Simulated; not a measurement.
# TiB: stress in a strained cell

Aim: deform TiB (equal xy, yz and zx engineering shear strains of -2 %) and compute stress, forces and field gradients with LAPW, PAW and all-electron datasets made for the crystal.

Program: an electronic-structure code. Level of theory: DFT LDA, scalar-relativistic. These are calculated values, not measurements.

### Step 1. The structure to begin with

The structure is cubic, space group F-43m (No. 216). The conventional cell has a = 4.202 Å, b = 4.202 Å, c = 4.202 Å, α = 90.00°, β = 90.00°, γ = 90.00°. Ti (site symmetry -43m) is surrounded by 4 B at 1.82 Å. B (site symmetry -43m) has 4 Ti at 1.82 Å as nearest neighbours.

As a file:

```
Ti B
1.0
     0.00000    2.10100    2.10100
     2.10100    0.00000    2.10100
     2.10100    2.10100    0.00000
Ti B
1 1
Direct
  0.75000 0.75000 0.75000
  0.00000 0.00000 0.00000
```

Atoms are numbered in the order of the input: Ti1, B2.

### Step 2. After the deformation

Space group F-43m before, R3m after.

### Step 3. Full-potential LAPW

input.yaml reads:

```yaml
crystal:
  lattice:
    - [-0.04202, 2.07999, 2.07999]
    - [2.07999, -0.04202, 2.07999]
    - [2.07999, 2.07999, -0.04202]
  atoms:
    - { symbol: Ti, position: [0.75, 0.75, 0.75] }
    - { symbol: B, position: [0.0, 0.0, 0.0] }
kpoints:
  mp_grid: { grid: [13, 13, 13] }
  band_path:
    path:
      - [0.0, 0.0, 0.0]
      - [0.5, 0.5, 0.5]
      - [0.2551801333, 0.5, 0.7448198667]
      - [-0.2551801333, 0.2551801333, 0.5]
      - [0.0, 0.0, 0.5]
      - [0.0, 0.0, 0.0]
      - [-0.3775900666, 0.0, 0.3775900666]
      - [0.0, 0.3775900666, 0.6224099334]
      - [0.0, 0.5, 0.5]
    npoints: 5
scf:
  occupations: { method: fermi_dirac, width: 0.05 }
hamiltonian:
  xc: lda
  pseudopotentials: { kind: all_electron, lapw: { basis_error: 0.00025 } }
output:
  forces: true
  stress: true
  eigenvalues: true
```

The run is started by

```sh
dft run input.yaml --threads 1 --pin off --max-ram 3072MiB --backend cpu --events-out ev --progress --plain --runs-dir out
```

The log of the run, cut to the lines that bear on the results:

```text
LAPW: plane waves up to 11.397 Å⁻¹, error target 2.5e-4 eV per atom; small_component_spin mean_spin; B in spheres of 0.762 Å, 5 of its electrons in bands, Dirac shells []; Ti in spheres of 1.021 Å, 20 of its electrons in bands, Dirac shells []
[...]
Pseudopotentials: kind: all_electron
Pseudopotential: Ti, LAPW, valence charge 20, Koelling and Harmon's equation, gaussian nucleus
Pseudopotential: B, LAPW, valence charge 5, Koelling and Harmon's equation, gaussian nucleus
Functional definition: SPW92
[...]
Crystal: 2 atoms, lattice volume = 18.543 Å³
Basis set: ecut = 494.8967185349103 eV, 483 PW (Γ), exchange–correlation at level 2
Bands: 17, of which v1, the nominal top of the filled ones, is band 13 counted from 1 (12 counted from 0)
Symmetry: 6 space group operations
Space group: R3m (ITA 160), of the structure as read, at distance tolerance 2.6e-5 Å
k-points: 231 of 2197 (time reversal used)
[...]
SCF iter   1: F=—  HF=-23851.652881 eV  |F-HF|=—  |Δ(HF+E_count)|=         —  Δρ=1.40e-1  dr2=4.20e0  ethr=1.68e-2  ⟨swp⟩=2.0  Hψ=26318  notcnv=0
[...]
the basis was enlarged: its passes take 386.7 KiB over the memory plan, 1 of 1 planned eigensolver slots
[...]
SCF iter   7: F=-23850.143098 eV  HF=-23850.143098 eV  |F-HF|=9.13e-8  |Δ(HF+E_count)|=   2.49e-7  Δρ=2.09e-5  dr2=7.97e-8  ethr=5.09e-9  ⟨swp⟩=2.0  Hψ=11023  notcnv=0
[...]
NSCF: frozen V_eff on 41 k-points
SCF converged after 7 iterations
Free energy (F): -23850.143098 eV
[...]
E sigma→0 (E₀):  -23850.139298 eV
Entropy (-TS):   -0.007600 eV (-3.800 meV/atom)
Fermi energy:    15.491325 eV
[...]
--- Forces (eV/Å), atoms counted from 1 ---
  atom   1  Ti    -0.64975357    -0.64975357    -0.64975357
  atom   2  B      0.64985088     0.64985088     0.64985088
[...]
--- Stress (GPa, compression-positive) ---
      105.930350       5.614719       5.614719
        5.614719     105.930350       5.614719
        5.614719       5.614719     105.930350
  P = ⅓ Tr σ = 105.9304 GPa (1059.304 kbar)
--- Band table (eV; the first three rows and the last of 231) ---
  k-point 0: bands = ["-511.0041", "-419.4800", "-419.4800", "-419.4680", "-153.3461", "-38.7272", "-15.1593", "-15.1593", "-15.1567", "6.7478", "13.4785", "13.4785", "13.7531", "18.7522", "18.7522", "27.8709", "28.1999"]
[...]
```

Wall time 69 s (1 thread of Arm Neoverse V2, shared host); peak memory 0.57 GiB.

Read from it: pressure 105.93 GPa; no gap; largest force 1.126 eV/Å.

### Step 4. PAW on the default files

input.yaml reads:

```yaml
crystal:
  lattice:
    - [-0.04202, 2.07999, 2.07999]
    - [2.07999, -0.04202, 2.07999]
    - [2.07999, 2.07999, -0.04202]
  atoms:
    - { symbol: Ti, position: [0.75, 0.75, 0.75] }
    - { symbol: B, position: [0.0, 0.0, 0.0] }
kpoints:
  mp_grid: { grid: [13, 13, 13] }
scf:
  occupations: { method: fermi_dirac, width: 0.05 }
hamiltonian:
  xc: lda
  pseudopotentials: { kind: paw }
output:
  forces: true
  stress: true
  eigenvalues: true
  efg: { contact_densities: true }
```

The run is started by

```sh
dft run input.yaml --threads 1 --pin off --max-ram 3072MiB --backend cpu --events-out ev --progress --plain --runs-dir out
```

The log of the run, cut to the lines that bear on the results:

```text
[...]
Pseudopotentials: kind: paw
Pseudopotential: Ti, paw, valence charge 12, recommended cutoff 420 eV (normal)
Pseudopotential: B, paw, valence charge 3, recommended cutoff 420 eV (normal)
[... 1 set-up line as earlier in the session ...]
[...]
Crystal: 2 atoms, lattice volume = 18.543 Å³
Basis set: ecut = 420 eV, 337 PW (Γ)
Bands: 12, of which v1, the nominal top of the filled ones, is band 8 counted from 1 (7 counted from 0)
[... 2 set-up lines as earlier in the session ...]
k-points: 231 of 2197 (time reversal used)
[...]
SCF iter   1: F=—  HF=-2596.081104 eV  |F-HF|=—  |Δ(HF+E_count)|=         —  Δρ=1.11e-2  dr2=2.18e-2  ethr=1.77e-3  ⟨swp⟩=4.7  Hψ=13665  notcnv=0
[...]
Fermi energy:    14.963833 eV
[...]
--- Forces (eV/Å), atoms counted from 1 ---
  atom   1  Ti    -0.64735511    -0.64735511    -0.64735511
  atom   2  B      0.64736439     0.64736439     0.64736439
[...]
--- Stress (GPa, compression-positive) ---
      105.658646       5.591274       5.591274
        5.591274     105.658646       5.591274
        5.591274       5.591274     105.658646
  P = ⅓ Tr σ = 105.6586 GPa (1056.586 kbar)
--- PAW observables at the nuclei: V_zz in 10²¹ V/m², potentials from the cell's mean, atoms counted from 1 ---
  atom   1  Ti V_zz =    -0.267448   η = 0.0000   by run symmetry: allowed
            electrostatic potential = -2535.775164 V   contact ρ = 56427.516500 e/Å³
  atom   2  B  V_zz =    +0.100012   η = 0.0000   by run symmetry: allowed
            electrostatic potential = -335.157100 V   contact ρ = 480.853081 e/Å³
--- Band table (eV; the first three rows and the last of 231) ---
  k-point 0: bands = ["-39.2660", "-15.6931", "-15.6931", "-15.6907", "6.2217", "12.9528", "12.9528", "13.2269", "18.2235", "18.2235", "27.3396", "27.6721"]
[...]
```

It took 5.8 s on 1 thread of Arm Neoverse V2, shared host; peak memory 0.38 GiB.

Read from it: pressure 105.66 GPa; no gap; largest force 1.121 eV/Å; Vzz Ti1 -0.27 (η = 0.00), B2 0.10 (η = 0.00) (10²¹ V/m²).

### Step 5. All-electron PAW on datasets made for the crystal

Changes to input.yaml since step 4:

```diff
@@ -14,3 +14,3 @@
   xc: lda
-  pseudopotentials: { kind: paw }
+  pseudopotentials: { kind: all_electron, datasets: crystal }
 output:
```

The run is started by

```sh
dft run input.yaml --threads 1 --pin off --max-ram 3072MiB --backend cpu --events-out ev --progress --plain --runs-dir out
```

The log of the run, cut to the lines that bear on the results:

```text
[...]
[... 1 set-up line as earlier in the session ...]
Pseudopotential: Ti, paw, valence charge 12, recommended cutoff 460 eV (normal), Koelling and Harmon's equation, gaussian nucleus
Pseudopotential: B, paw, valence charge 5, recommended cutoff 460 eV (normal), Koelling and Harmon's equation, gaussian nucleus
[... 1 set-up line as earlier in the session ...]
[...]
Crystal: 2 atoms, lattice volume = 18.543 Å³
Basis set: ecut = 460 eV, 411 PW (Γ)
Bands: 12, of which v1, the nominal top of the filled ones, is band 8 counted from 1 (7 counted from 0)
[... 2 set-up lines as earlier in the session ...]
k-points: 231 of 2197 (time reversal used)
[...]
SCF iter   1: F=—  HF=-23851.609578 eV  |F-HF|=—  |Δ(HF+E_count)|=         —  Δρ=1.58e-1  dr2=5.20e0  ethr=3.43e-2  ⟨swp⟩=2.0  Hψ=14598  notcnv=0
[...]
  atom   1  Ti    -0.64971393    -0.64971393    -0.64971393
  atom   2  B      0.64980159     0.64980159     0.64980159
[...]
--- Stress (GPa, compression-positive) ---
      105.934444       5.614322       5.614322
        5.614322     105.934444       5.614322
        5.614322       5.614322     105.934444
  P = ⅓ Tr σ = 105.9344 GPa (1059.344 kbar)
  It holds what live shells' own plane waves past their cutoff add
--- PAW observables at the nuclei: V_zz in 10²¹ V/m², potentials from the cell's mean, atoms counted from 1 ---
  atom   1  Ti V_zz =    -0.307313   η = 0.0000   by run symmetry: allowed
            electrostatic potential = -2532.704563 V   contact ρ = 56473.888801 e/Å³
  atom   2  B  V_zz =    +0.103003   η = 0.0000   by run symmetry: allowed
            electrostatic potential = -332.861039 V   contact ρ = 480.891887 e/Å³
--- Band table (eV; the first three rows and the last of 231) ---
  k-point 0: bands = ["-38.7273", "-15.1594", "-15.1594", "-15.1569", "6.7478", "13.4785", "13.4785", "13.7531", "18.7521", "18.7521"]
[...]
```

Run time: 28 s. Hardware: 1 thread of Arm Neoverse V2, shared host; peak memory 0.71 GiB.

Result: pressure 105.93 GPa; no gap; largest force 1.125 eV/Å; Vzz Ti1 -0.31 (η = 0.00), B2 0.10 (η = 0.00) (10²¹ V/m²).

### Step 6. Stress and forces compared

Stress (GPa, compression positive):

```csv
method,xx,yy,zz,yz,xz,xy
LAPW,105.93,105.93,105.93,5.61,5.61,5.61
PAW,105.66,105.66,105.66,5.59,5.59,5.59
crystal datasets,105.93,105.93,105.93,5.61,5.61,5.61
```

Forces (eV/Å):

```csv
atom,LAPW x,LAPW y,LAPW z,PAW x,PAW y,PAW z,crystal datasets x,crystal datasets y,crystal datasets z
Ti1,-0.650,-0.650,-0.650,-0.647,-0.647,-0.647,-0.650,-0.650,-0.650
B2,0.650,0.650,0.650,0.647,0.647,0.647,0.650,0.650,0.650
```

| method | pressure (GPa) | largest force (eV/Å) | Vzz Ti1 (10²¹ V/m²) | Vzz B2 (10²¹ V/m²) | SCF cycles, all passes |
| --- | --- | --- | --- | --- | --- |
| LAPW | 105.93 | 1.126 | – | – | 7 |
| PAW | 105.66 | 1.121 | -0.27 | 0.10 | 6 |
| crystal datasets | 105.93 | 1.125 | -0.31 | 0.10 | 8 |

### Step 7. Summary of results

| quantity | value |
| --- | --- |
| pressure | LAPW 105.93, PAW 105.66, crystal datasets 105.93 GPa |
| largest shear or deviatoric stress (LAPW) | 5.61 GPa |

The largest part of the stress beyond the pressure is 5.61 GPa in size; the atoms are carried along and not relaxed. No run of the undeformed cell stands beside it, so the pressure holds what the given cell had before the change. Crystal datasets: stress within 0.01 GPa of LAPW, forces within 1 meV/Å.
